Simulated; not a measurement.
# Sn3PbSe4: from a guess to a relaxed structure, part 3 of 4

Aim: relax a trial structure of Sn3PbSe4 and see where it ends, then test the end with a random kick.

DFT PBE, scalar-relativistic, plane waves, PAW. The steps go on from the part before.

**6. Kicked and relaxed without symmetry**

Atoms are moved at random (σ = 0.05 Å a coordinate) and the cell is strained at random (σ = 1.5 % a component).

input.yaml

```yaml
crystal:
  lattice:
    - [4.3077390157, -0.0871231143, -0.0244281582]
    - [-0.1232623091, 6.1181248521, 0.1928616109]
    - [-0.0488783527, 0.272756255, 8.6427422217]
  atoms:
    - { symbol: Sn, position: [-0.0218646192, -0.0011005186, 0.7477349163] }
    - { symbol: Sn, position: [0.509236588, 0.5075675981, 0.0025993388] }
    - { symbol: Sn, position: [-0.0023396495, -0.0124372373, 0.2509344982] }
    - { symbol: Pb, position: [0.5111421562, 0.5068138155, 0.4942349121] }
    - { symbol: Se, position: [-0.0171481034, 0.5014663763, 0.7587912099] }
    - { symbol: Se, position: [0.4962606047, 0.0056578389, 0.0055337288] }
    - { symbol: Se, position: [0.0016466816, 0.4950249305, 0.2509752575] }
    - { symbol: Se, position: [0.5230663417, -0.0029928034, 0.4891961383] }
basis:
  ecutwfc: 420
kpoints:
  mp_grid: { grid: [6, 4, 4] }
hamiltonian:
  xc: pbe
scf:
  occupations: { method: gaussian, width: 0.2 }
  lower_state_search: "off"
output:
  forces: true
  stress: true
  eigenvalues: true
relax:
  adjacent_minimum: "off"
  f_tol: 0.025
  max_steps: 60
  cell: { stress_tol: 0.25 }
```

On the command line:

```
$ dft run input.yaml --threads 1 --pin off --max-ram 2560MiB --backend cpu --events-out ev --progress --plain --runs-dir out
```

What it wrote:

```text
Warning: RAYON_NUM_THREADS=1 ignored (pool sized by the plan → 1); use --threads N
Engine: dft, aarch64-unknown-linux-gnu
Pseudopotentials: kind: paw
Pseudopotential: Sn, paw, valence charge 14, recommended cutoff 420 eV (normal), Sn.paw
Pseudopotential: Pb, paw, valence charge 14, recommended cutoff 420 eV (normal), Pb.paw
Pseudopotential: Se, paw, valence charge 16, recommended cutoff 420 eV (normal), Se.paw
Functional definition: PBE
  parameter kappa = 0.804
  parameter beta = 0.06672455060314922
  exchange = pbe_x(kappa = kappa, mu = beta*pi^2/3)
  correlation = pbe_c(beta = beta)
Crystal: 8 atoms, lattice volume = 227.457 Å³
Basis set: ecut = 420 eV, 4437 PW (Γ), exchange–correlation on 60×90×120 points (8 copies of the dense FFT grid, shifted against one another)
Bands: 72, of which v1, the nominal top of the filled ones, is band 60 counted from 1 (59 counted from 0)
Symmetry: 1 space group operations
Space group: P1 (ITA 1), of the structure as read, at distance tolerance 6.1e-5 Å
k-points: 52 of 96 (time reversal used)
Non-local potential: Sn, projectors of the file, l = 0: 2, l = 1: 2, l = 2: 2, l = 3: 2
Non-local potential: Pb, projectors of the file, l = 0: 2, l = 1: 2, l = 2: 2, l = 3: 2
Non-local potential: Se, projectors of the file, l = 0: 2, l = 1: 2, l = 2: 3, l = 3: 1
PAW form: soft (Blöchl's): semilocal exchange-correlation on the pseudo side does not see the compensation charge
PAW one-centre angular grid: Sn, 590 points (default); XC on 64 Gauss nodes
PAW one-centre angular grid: Pb, 590 points (default); XC on 64 Gauss nodes
PAW one-centre angular grid: Se, 590 points (default); XC on 64 Gauss nodes
Initial density: superposition of atomic densities (neutral atoms: chi_scale 0, normalization atom), corrected by the library's trained network
Initial wavefunctions: pseudopotential atomic-orbital guess
Functional: x = pbe(κ = 0.804, μ = 0.2195149727645171), c = pbe(β = 0.06672455060314922)
SCF iter   1: F=—  HF=-51858.929353 eV  |F-HF|=—  |Δ(HF+E_count)|=         —  Δρ=7.88e-4  dr2=1.72e-3  ethr=1.77e-3  ⟨swp⟩=7.1  Hψ=13882  notcnv=0
preconditioner: auto → Kerker (q_TF=auto, 2.452 Å⁻¹)  [metal: Δε(μ)=0.125 eV  Ē_g=15.987 eV  σ=0.200 eV  W_gap=0.34  n_scr=56 (ndim 8)  ℏωp=22.0 eV  f_vac=0.019  D(μ)=0.35/eV (n_scr^D=0)]
SCF iter   2: F=—  HF=-51858.926623 eV  |F-HF|=—  |Δ(HF+E_count)|=   2.73e-3  Δρ=5.75e-4  dr2=9.21e-4  ethr=1.44e-6  ⟨swp⟩=2.1  Hψ=7429  notcnv=0
SCF iter   3: F=—  HF=-51858.926684 eV  |F-HF|=—  |Δ(HF+E_count)|=   6.09e-5  Δρ=3.03e-4  dr2=3.75e-4  ethr=7.67e-7  ⟨swp⟩=2.0  Hψ=6600  notcnv=0
SCF iter   4: F=—  HF=-51858.926718 eV  |F-HF|=—  |Δ(HF+E_count)|=   3.37e-5  Δρ=1.22e-4  dr2=4.87e-5  ethr=3.12e-7  ⟨swp⟩=2.0  Hψ=4330  notcnv=0
SCF iter   5: F=—  HF=-51858.926692 eV  |F-HF|=—  |Δ(HF+E_count)|=   2.63e-5  Δρ=5.32e-5  dr2=1.43e-5  ethr=4.06e-8  ⟨swp⟩=2.4  Hψ=6000  notcnv=0
SCF iter   6: F=—  HF=-51858.926690 eV  |F-HF|=—  |Δ(HF+E_count)|=   2.07e-6  Δρ=2.02e-5  dr2=2.69e-6  ethr=1.19e-8  ⟨swp⟩=2.0  Hψ=6598  notcnv=0
SCF iter   7: F=—  HF=-51858.926689 eV  |F-HF|=—  |Δ(HF+E_count)|=   9.62e-8  Δρ=8.35e-6  dr2=3.45e-7  ethr=2.25e-9  ⟨swp⟩=2.0  Hψ=6495  notcnv=0
SCF iter   8: F=-51858.926689 eV  HF=-51858.926690 eV  |F-HF|=4.90e-8  |Δ(HF+E_count)|=   4.68e-8  Δρ=3.80e-6  dr2=6.73e-8  ethr=8.33e-11  ⟨swp⟩=9.6  Hψ=18072  notcnv=0
SCF 1 converged in 8 iterations: F = -51858.926689 eV  dr2 = 6.73e-8
relax step   1: F+E_penalty+E_count = -51858.92668945 eV  Δ(F+E_penalty+E_count) = +0.000e0 eV  max|allowed force component| = 2.706e-1 eV/Å  Δτ_max = 0.0000 Å  P = +0.100 GPa  Ω = 227.457 Å³  (8 SCF iters, dr2 threshold 1.00e-7 eV, accepted)
Crystal: 8 atoms, lattice volume = 228.541 Å³
Basis set: ecut = 420 eV, 4473 PW (Γ), exchange–correlation on 60×90×120 points (8 copies of the dense FFT grid, shifted against one another)
Initial density: handed on by an earlier stage of this run
Initial wavefunctions: those handed on with the density
iter 1 solved again at ethr=7.60e-5 eV; its pass at ethr=3.10e-3 eV (dr2=9.12e-2 eV) is discarded
SCF iter   1: F=—  HF=-51859.057061 eV  |F-HF|=—  |Δ(HF+E_count)|=         —  Δρ=5.85e-3  dr2=9.16e-2  ethr=7.60e-5  ⟨swp⟩=2.0  Hψ=20702  notcnv=0
preconditioner: auto → Kerker (q_TF=auto, 2.451 Å⁻¹)  [metal: Δε(μ)=0.144 eV  Ē_g=15.982 eV  σ=0.200 eV  W_gap=0.38  n_scr=56 (ndim 8)  ℏωp=22.0 eV  f_vac=0.022  D(μ)=0.27/eV (n_scr^D=0)]
SCF iter   2: F=—  HF=-51859.038070 eV  |F-HF|=—  |Δ(HF+E_count)|=   1.90e-2  Δρ=3.09e-3  dr2=3.06e-2  ethr=7.60e-5  ⟨swp⟩=1.0  Hψ=3744  notcnv=0
SCF iter   3: F=—  HF=-51859.032624 eV  |F-HF|=—  |Δ(HF+E_count)|=   5.45e-3  Δρ=6.64e-4  dr2=2.67e-3  ethr=2.55e-5  ⟨swp⟩=2.0  Hψ=6878  notcnv=0
SCF iter   4: F=—  HF=-51859.032620 eV  |F-HF|=—  |Δ(HF+E_count)|=   3.64e-6  Δρ=2.86e-4  dr2=5.81e-4  ethr=2.22e-6  ⟨swp⟩=2.0  Hψ=6605  notcnv=0
SCF iter   5: F=—  HF=-51859.032530 eV  |F-HF|=—  |Δ(HF+E_count)|=   8.95e-5  Δρ=1.30e-4  dr2=1.88e-4  ethr=4.84e-7  ⟨swp⟩=2.0  Hψ=6866  notcnv=0
SCF iter   6: F=—  HF=-51859.032518 eV  |F-HF|=—  |Δ(HF+E_count)|=   1.25e-5  Δρ=6.74e-5  dr2=4.37e-5  ethr=1.57e-7  ⟨swp⟩=2.0  Hψ=6856  notcnv=0
SCF iter   7: F=—  HF=-51859.032519 eV  |F-HF|=—  |Δ(HF+E_count)|=   1.08e-6  Δρ=2.55e-5  dr2=8.59e-6  ethr=3.64e-8  ⟨swp⟩=2.0  Hψ=6864  notcnv=0
SCF iter   8: F=—  HF=-51859.032519 eV  |F-HF|=—  |Δ(HF+E_count)|=   4.02e-7  Δρ=1.31e-5  dr2=1.76e-6  ethr=7.16e-9  ⟨swp⟩=2.0  Hψ=6865  notcnv=0
SCF iter   9: F=-51859.032518 eV  HF=-51859.032518 eV  |F-HF|=1.03e-7  |Δ(HF+E_count)|=   4.35e-7  Δρ=7.11e-6  dr2=2.94e-7  ethr=6.67e-10  ⟨swp⟩=7.1  Hψ=19350  notcnv=0
SCF 2 converged in 9 iterations: F = -51859.032518 eV  dr2 = 2.94e-7
relax step   2: F+E_penalty+E_count = -51859.03251803 eV  Δ(F+E_penalty+E_count) = -1.058e-1 eV  max|allowed force component| = 1.508e-1 eV/Å  Δτ_max = 0.1406 Å  P = -0.199 GPa  Ω = 228.541 Å³  energy of the carried Pulay correction = -1.354e-4 eV  (9 SCF iters, dr2 threshold 8.00e-7 eV, accepted)
Crystal: 8 atoms, lattice volume = 228.490 Å³
Basis set: ecut = 420 eV, 4447 PW (Γ), exchange–correlation on 60×90×120 points (8 copies of the dense FFT grid, shifted against one another)
iter 1 solved again at ethr=3.72e-5 eV; its pass at ethr=3.10e-3 eV (dr2=4.46e-2 eV) is discarded
SCF iter   1: F=—  HF=-51859.075356 eV  |F-HF|=—  |Δ(HF+E_count)|=         —  Δρ=4.99e-3  dr2=4.59e-2  ethr=3.72e-5  ⟨swp⟩=2.9  Hψ=18167  notcnv=0
preconditioner: auto → Resta (q_TF=auto, 2.451 Å⁻¹)  ε∞=2.9  [insulator: Δε(μ)=0.211 eV  Ē_g=16.002 eV  σ=0.200 eV  W_gap=0.54  n_scr=56 (ndim 8)  ℏωp=22.0 eV  f_vac=0.021  D(μ)=0.18/eV (n_scr^D=0)  ε∞_Penn≈2.9]
SCF iter   2: F=—  HF=-51859.067863 eV  |F-HF|=—  |Δ(HF+E_count)|=   7.49e-3  Δρ=2.53e-3  dr2=1.04e-2  ethr=3.72e-5  ⟨swp⟩=2.2  Hψ=4846  notcnv=0
SCF iter   3: F=—  HF=-51859.068068 eV  |F-HF|=—  |Δ(HF+E_count)|=   2.05e-4  Δρ=5.65e-4  dr2=1.04e-3  ethr=8.69e-6  ⟨swp⟩=2.1  Hψ=6777  notcnv=0
SCF iter   4: F=—  HF=-51859.068245 eV  |F-HF|=—  |Δ(HF+E_count)|=   1.77e-4  Δρ=2.27e-4  dr2=3.54e-4  ethr=8.64e-7  ⟨swp⟩=2.0  Hψ=6612  notcnv=0
SCF iter   5: F=—  HF=-51859.068155 eV  |F-HF|=—  |Δ(HF+E_count)|=   9.03e-5  Δρ=7.22e-5  dr2=1.70e-5  ethr=2.95e-7  ⟨swp⟩=2.0  Hψ=6536  notcnv=0
SCF iter   6: F=—  HF=-51859.068158 eV  |F-HF|=—  |Δ(HF+E_count)|=   3.73e-6  Δρ=2.40e-5  dr2=1.20e-6  ethr=1.41e-8  ⟨swp⟩=2.0  Hψ=6866  notcnv=0
SCF iter   7: F=-51859.068159 eV  HF=-51859.068159 eV  |F-HF|=7.22e-9  |Δ(HF+E_count)|=   1.09e-6  Δρ=9.69e-6  dr2=3.27e-7  ethr=6.67e-10  ⟨swp⟩=7.2  Hψ=19832  notcnv=0
SCF 3 converged in 7 iterations: F = -51859.068159 eV  dr2 = 3.27e-7
relax step   3: F+E_penalty+E_count = -51859.06815946 eV  Δ(F+E_penalty+E_count) = -3.564e-2 eV  max|allowed force component| = 4.875e-2 eV/Å  Δτ_max = 0.1150 Å  P = +0.123 GPa  Ω = 228.490 Å³  energy of the carried Pulay correction = -1.289e-4 eV  (7 SCF iters, dr2 threshold 8.00e-7 eV, accepted)
Crystal: 8 atoms, lattice volume = 229.491 Å³
Basis set: ecut = 420 eV, 4479 PW (Γ), exchange–correlation on 60×90×120 points (8 copies of the dense FFT grid, shifted against one another)
iter 1 solved again at ethr=3.07e-6 eV; its pass at ethr=3.10e-3 eV (dr2=3.69e-3 eV) is discarded
SCF iter   1: F=—  HF=-51859.073196 eV  |F-HF|=—  |Δ(HF+E_count)|=         —  Δρ=1.34e-3  dr2=3.50e-3  ethr=3.07e-6  ⟨swp⟩=2.4  Hψ=16696  notcnv=0
preconditioner: auto → Resta (q_TF=auto, 2.449 Å⁻¹)  ε∞=2.9  [insulator: Δε(μ)=0.234 eV  Ē_g=15.976 eV  σ=0.200 eV  W_gap=0.59  n_scr=56 (ndim 8)  ℏωp=21.9 eV  f_vac=0.022  D(μ)=0.16/eV (n_scr^D=0)  ε∞_Penn≈2.9]
SCF iter   2: F=—  HF=-51859.072576 eV  |F-HF|=—  |Δ(HF+E_count)|=   6.20e-4  Δρ=6.71e-4  dr2=7.37e-4  ethr=2.92e-6  ⟨swp⟩=2.0  Hψ=4295  notcnv=0
SCF iter   3: F=—  HF=-51859.072579 eV  |F-HF|=—  |Δ(HF+E_count)|=   3.18e-6  Δρ=1.47e-4  dr2=6.73e-5  ethr=6.14e-7  ⟨swp⟩=2.0  Hψ=6864  notcnv=0
SCF iter   4: F=—  HF=-51859.072550 eV  |F-HF|=—  |Δ(HF+E_count)|=   2.90e-5  Δρ=5.89e-5  dr2=2.21e-5  ethr=5.61e-8  ⟨swp⟩=2.0  Hψ=6606  notcnv=0
SCF iter   5: F=—  HF=-51859.072547 eV  |F-HF|=—  |Δ(HF+E_count)|=   2.75e-6  Δρ=1.93e-5  dr2=1.47e-6  ethr=1.84e-8  ⟨swp⟩=2.0  Hψ=6643  notcnv=0
SCF iter   6: F=-51859.072547 eV  HF=-51859.072547 eV  |F-HF|=3.92e-8  |Δ(HF+E_count)|=   2.16e-7  Δρ=6.94e-6  dr2=1.13e-7  ethr=1.91e-10  ⟨swp⟩=7.2  Hψ=19675  notcnv=0
SCF 4 converged in 6 iterations: F = -51859.072547 eV  dr2 = 1.13e-7
relax step   4: F+E_penalty+E_count = -51859.07254748 eV  Δ(F+E_penalty+E_count) = -4.388e-3 eV  max|allowed force component| = 2.391e-2 eV/Å  Δτ_max = 0.0368 Å  P = -0.035 GPa  Ω = 229.491 Å³  energy of the carried Pulay correction = -2.534e-4 eV  (6 SCF iters, dr2 threshold 2.29e-7 eV, accepted)
Initial wavefunctions: pseudopotential atomic-orbital guess (no wavefunctions were taken with the density)
iter 1 solved again at ethr=1.89e-7 eV; its pass at ethr=3.10e-3 eV (dr2=2.27e-4 eV) is discarded
SCF iter   1: F=—  HF=-51859.064158 eV  |F-HF|=—  |Δ(HF+E_count)|=         —  Δρ=4.64e-4  dr2=1.26e-5  ethr=1.89e-7  ⟨swp⟩=3.2  Hψ=24473  notcnv=0
preconditioner: auto → Resta (q_TF=auto, 2.449 Å⁻¹)  ε∞=2.9  [insulator: Δε(μ)=0.236 eV  Ē_g=15.978 eV  σ=0.200 eV  W_gap=0.60  n_scr=56 (ndim 8)  ℏωp=21.9 eV  f_vac=0.022  D(μ)=0.16/eV (n_scr^D=0)  ε∞_Penn≈2.9]
SCF iter   2: F=—  HF=-51859.070715 eV  |F-HF|=—  |Δ(HF+E_count)|=   6.56e-3  Δρ=2.34e-4  dr2=3.07e-6  ethr=1.05e-8  ⟨swp⟩=2.0  Hψ=4798  notcnv=0
SCF iter   3: F=—  HF=-51859.072849 eV  |F-HF|=—  |Δ(HF+E_count)|=   2.13e-3  Δρ=3.76e-5  dr2=2.35e-7  ethr=2.56e-9  ⟨swp⟩=2.0  Hψ=6878  notcnv=0
SCF iter   4: F=—  HF=-51859.072904 eV  |F-HF|=—  |Δ(HF+E_count)|=   5.49e-5  Δρ=4.09e-6  dr2=1.64e-8  ethr=1.96e-10  ⟨swp⟩=2.0  Hψ=6866  notcnv=0
SCF iter   5: F=—  HF=-51859.072905 eV  |F-HF|=—  |Δ(HF+E_count)|=   4.78e-7  Δρ=1.11e-6  dr2=4.83e-9  ethr=1.67e-12  ⟨swp⟩=6.5  Hψ=15497  notcnv=0
SCF iter   6: F=-51859.072905 eV  HF=-51859.072905 eV  |F-HF|=4.80e-10  |Δ(HF+E_count)|=   8.32e-9  Δρ=5.40e-7  dr2=1.91e-9  ethr=1.67e-12  ⟨swp⟩=4.8  Hψ=13433  notcnv=0
SCF 5 converged in 6 iterations: F = -51859.072905 eV  dr2 = 1.91e-9
relax step   5: F+E_penalty+E_count = -51859.07290453 eV  Δ(F+E_penalty+E_count) = -3.570e-4 eV  max|allowed force component| = 2.395e-2 eV/Å  Δτ_max = 0.0000 Å  P = -0.037 GPa  Ω = 229.491 Å³  stress off target by 1.80e-1 GPa  SCF on the basis re-selected at this cell (its energy is not comparable with the rows above)  (6 SCF iters)
basis re-selected at this cell: Δ(F+E_penalty+E_count) = -3.570e-4 eV, ΔP = -0.001 GPa vs the last step (what re-selecting the basis moved, of the pressure what is left beyond the Pulay correction that the steps carried, after the strain that the cell walked since its last selection, with what the two solves' SCF thresholds leave and, on support functions, any second-order correction that the steps lacked; it is no measure of the basis error at this ecutwfc). This SCF's stress stands 1.80e-1 GPa from its target on what of the cell is left free (relax.cell.stress_tol is 2.50e-1 GPa) and its largest allowed force component is 2.39e-2 eV/Å (relax.f_tol is 2.50e-2 eV/Å): within both
SCF converged after 6 iterations
Free energy (F): -51859.072905 eV
Harris-Foulkes:  -51859.072905 eV  (|F-HF|=4.80e-10)
Internal energy: -51859.069674 eV  (E = F + TS)
E sigma→0 (E₀):  -51859.071289 eV
Entropy (-TS):   -0.003231 eV (-0.404 meV/atom)
Fermi energy:    8.766938 eV
--- Per-component energies (eV) ---
  E_band       = -1911.250304
  E_kinetic    = 1312.971056
  E_local      = -13795.329607  (includes V_loc(G=0)·N_el)
  E_nonlocal   = -2131.669403
  E_hartree    = 7010.045844
  E_xc         = -1787.193531
  E_vxc        = -814.080477  (∫ρ·V_xc dr)
  E_paw        = -30446.474971  (= ΣΔE_a)
  E_vpaw       = -503.233375  (= ΣTr[D̂ρ^β])
  E_aug_tail   = -0.002276  (compensation charges beyond the density's cutoff)
  E_ewald      = -12021.416785
  E_smearing   = -0.003231  (= −TS)
  E_closure    = 0.000000  (closes the sum)
  Σ components = -51859.072905   (vs F -51859.072905, Δ=0.00e0)
--- Forces (eV/Å), atoms counted from 1 ---
  atom   1  Sn     0.00651940    -0.02394878    -0.01705809
  atom   2  Sn    -0.00043433     0.00083735    -0.00136484
  atom   3  Sn    -0.00151243    -0.01992087     0.01899477
  atom   4  Pb    -0.00098408     0.00261620     0.00190528
  atom   5  Se     0.00293855     0.01333538     0.00049217
  atom   6  Se    -0.00909268     0.00876552    -0.00044861
  atom   7  Se     0.00030794     0.01168812    -0.00614964
  atom   8  Se     0.00225830     0.00662971     0.00362893
  max |Σ_I F_I| component: 2.64e-6 eV/Å
--- Stress (GPa, compression-positive) ---
        0.030545       0.005105      -0.004736
        0.005105      -0.180307      -0.002511
       -0.004736      -0.002511       0.039437
  P = ⅓ Tr σ = -0.0368 GPa (-0.368 kbar)
--- Band table (eV; the first three rows and the last of 52) ---
  k-point 0: bands = ["-39.0006", "-39.0004", "-38.9982", "-38.9975", "-38.9962", "-38.9634", "-38.9632", "-38.9602", "-38.9602", "-38.9590", "-38.9588", "-38.9547", "-38.9546", "-38.9529", "-38.9528", "-38.9314", "-38.9303", "-38.9221", "-38.9193", "-38.9188", "-13.0288", "-13.0180", "-13.0177", "-13.0152", "-13.0121", "-13.0034", "-13.0022", "-12.9975", "-12.9962", "-12.9902", "-12.9895", "-12.9891", "-12.9869", "-12.9854", "-12.9850", "-8.5277", "-8.4759", "-8.4752", "-8.4667", "-8.4636", "-5.0675", "-4.2297", "-4.2098", "-3.9244", "0.4637", "1.3199", "2.0809", "3.1873", "3.6958", "4.8324", "4.8455", "5.1754", "5.1814", "6.4905", "6.4948", "6.5361", "6.6190", "6.6764", "7.8820", "8.0709", "9.7019", "9.7070", "10.4114", "10.4465", "11.7852", "12.5173", "12.6481", "12.7285", "12.7360", "12.8010", "13.7902", "13.8030"]
  k-point 1: bands = ["-39.0006", "-39.0004", "-38.9982", "-38.9975", "-38.9962", "-38.9634", "-38.9632", "-38.9602", "-38.9602", "-38.9590", "-38.9588", "-38.9547", "-38.9546", "-38.9529", "-38.9528", "-38.9314", "-38.9303", "-38.9221", "-38.9193", "-38.9188", "-13.0286", "-13.0180", "-13.0177", "-13.0153", "-13.0121", "-13.0036", "-13.0018", "-12.9963", "-12.9952", "-12.9905", "-12.9900", "-12.9893", "-12.9870", "-12.9861", "-12.9858", "-8.5277", "-8.4759", "-8.4752", "-8.4667", "-8.4636", "-4.9967", "-4.5116", "-4.0226", "-3.9080", "0.5376", "1.5179", "1.9506", "2.8917", "3.6729", "4.2711", "5.2847", "5.4412", "5.5472", "6.1359", "6.4019", "6.5737", "6.8082", "6.8550", "7.1275", "8.2356", "9.6139", "10.3734", "10.7169", "11.1246", "11.9163", "12.0157", "12.2420", "12.3559", "12.6461", "13.1303", "13.2653", "13.5414"]
  k-point 2: bands = ["-39.0006", "-39.0004", "-38.9982", "-38.9975", "-38.9962", "-38.9634", "-38.9632", "-38.9602", "-38.9602", "-38.9590", "-38.9588", "-38.9547", "-38.9546", "-38.9529", "-38.9528", "-38.9314", "-38.9303", "-38.9221", "-38.9193", "-38.9188", "-13.0285", "-13.0179", "-13.0177", "-13.0153", "-13.0121", "-13.0037", "-13.0014", "-12.9936", "-12.9932", "-12.9925", "-12.9920", "-12.9884", "-12.9874", "-12.9873", "-12.9863", "-8.5276", "-8.4759", "-8.4752", "-8.4668", "-8.4636", "-4.7998", "-4.7945", "-3.9666", "-3.8858", "0.6441", "1.6087", "2.0966", "2.3944", "3.8354", "3.8703", "5.5784", "5.6788", "5.9587", "6.0530", "6.2030", "6.2824", "6.7693", "6.7960", "7.4929", "7.5525", "10.6333", "10.8199", "11.0674", "11.1647", "11.6715", "11.8043", "12.1703", "12.2043", "12.2836", "12.5310", "13.6045", "13.6880"]
  k-point 51: bands = ["-39.0006", "-39.0004", "-38.9981", "-38.9975", "-38.9962", "-38.9633", "-38.9632", "-38.9602", "-38.9602", "-38.9590", "-38.9588", "-38.9547", "-38.9546", "-38.9529", "-38.9528", "-38.9314", "-38.9302", "-38.9221", "-38.9192", "-38.9188", "-13.0284", "-13.0198", "-13.0153", "-13.0149", "-13.0086", "-13.0018", "-12.9999", "-12.9969", "-12.9965", "-12.9913", "-12.9906", "-12.9888", "-12.9880", "-12.9837", "-12.9834", "-8.5229", "-8.4897", "-8.4755", "-8.4655", "-8.4489", "-4.0783", "-4.0548", "-4.0318", "-4.0101", "-0.0190", "1.1035", "1.1738", "1.2211", "4.9762", "4.9987", "5.0512", "5.1219", "5.3807", "5.6273", "5.6369", "5.6674", "7.4475", "7.5734", "7.6892", "7.7089", "9.6164", "9.7101", "9.7321", "9.7845", "11.5914", "11.6514", "11.6719", "11.9104", "12.4472", "12.4704", "12.4727", "12.5058"]
--- Relaxed structure (4 steps of the walk, 4 accepted, 1 SCFs on fresh bases) ---
  F+E_penalty+E_count = -51859.07290453 eV   max|allowed force component| = 2.395e-2 eV/Å   (the final SCF, on the basis selected at the relaxed cell)
  cell:  # Å, volume = 229.4914 Å³
    - [4.3170767704687005, 0.01502483591807257, 0.0007066464840225876]
    - [0.022711019262271634, 6.173368888829798, 0.0025693597494385323]
    - [0.002363418794543437, 0.007266296901669966, 8.611130108689764]
  atoms:
    - { symbol: Sn, position: [-0.01454996194638687, -0.014972994483688495, 0.7503994043155409] }
    - { symbol: Sn, position: [0.49747395895736074, 0.48721336655380154, -0.0001263863629262384] }
    - { symbol: Sn, position: [-0.013307852485127336, -0.015155447009940001, 0.24797408052335349] }
    - { symbol: Pb, position: [0.496856973499409, 0.490257345668554, 0.4997857391816427] }
    - { symbol: Se, position: [0.001677561904877729, 0.5180163712937504, 0.7564484097628309] }
    - { symbol: Se, position: [0.5143537103991508, 0.013469815581138102, 0.0005533335275269027] }
    - { symbol: Se, position: [0.0019044313230891661, 0.5181131078932171, 0.2445190112487648] }
    - { symbol: Se, position: [0.5155911784476266, 0.0030584345031674405, 0.5004464077032664] }
```

It took 7.1 min on 1 thread of Arm Neoverse V2, shared host; peak memory 0.85 GiB.

Step by step:

```csv
step,E - E(step 1) (eV/cell),largest force component (eV/Å),pressure (GPa),volume (Å³)
1,0.0000,0.2706,0.10,227.46
2,-0.1058,0.1508,-0.20,228.54
3,-0.1415,0.0488,0.12,228.49
4,-0.1459,0.0239,-0.04,229.49
5,-0.1462,0.0239,-0.04,229.49
```

Step 1 is the start. Step 5 repeats the geometry before it on a plane-wave basis chosen anew for that cell, so its energy need not be comparable with the rows above.

|  | before | after | change |
| --- | --- | --- | --- |
| a (Å) | 4.309 | 4.317 | +0.2 % |
| b (Å) | 6.122 | 6.173 | +0.8 % |
| c (Å) | 8.647 | 8.611 | -0.4 % |
| α (°) | 86.38 | 89.93 | +4.1 % |
| β (°) | 90.69 | 89.97 | -0.8 % |
| γ (°) | 92.32 | 89.59 | -3.0 % |
| volume (Å³/atom) | 28.43 | 28.69 | +0.9 % |
| shortest distance (Å) | 2.925 | 2.882 | -1.5 % |
| space group (0.01 Å) | P1 | P1 | same |

Against the unmoved cell on the same mesh the energy changed by -2.0 meV/atom and the volume by +1.0 %. At a tolerance of 0.1 Å, which suits this loose relaxation, its space group is Pm. The end is relaxed again on a finer mesh, to see whether the gain is real.

(Continued in part 4 of 4.)
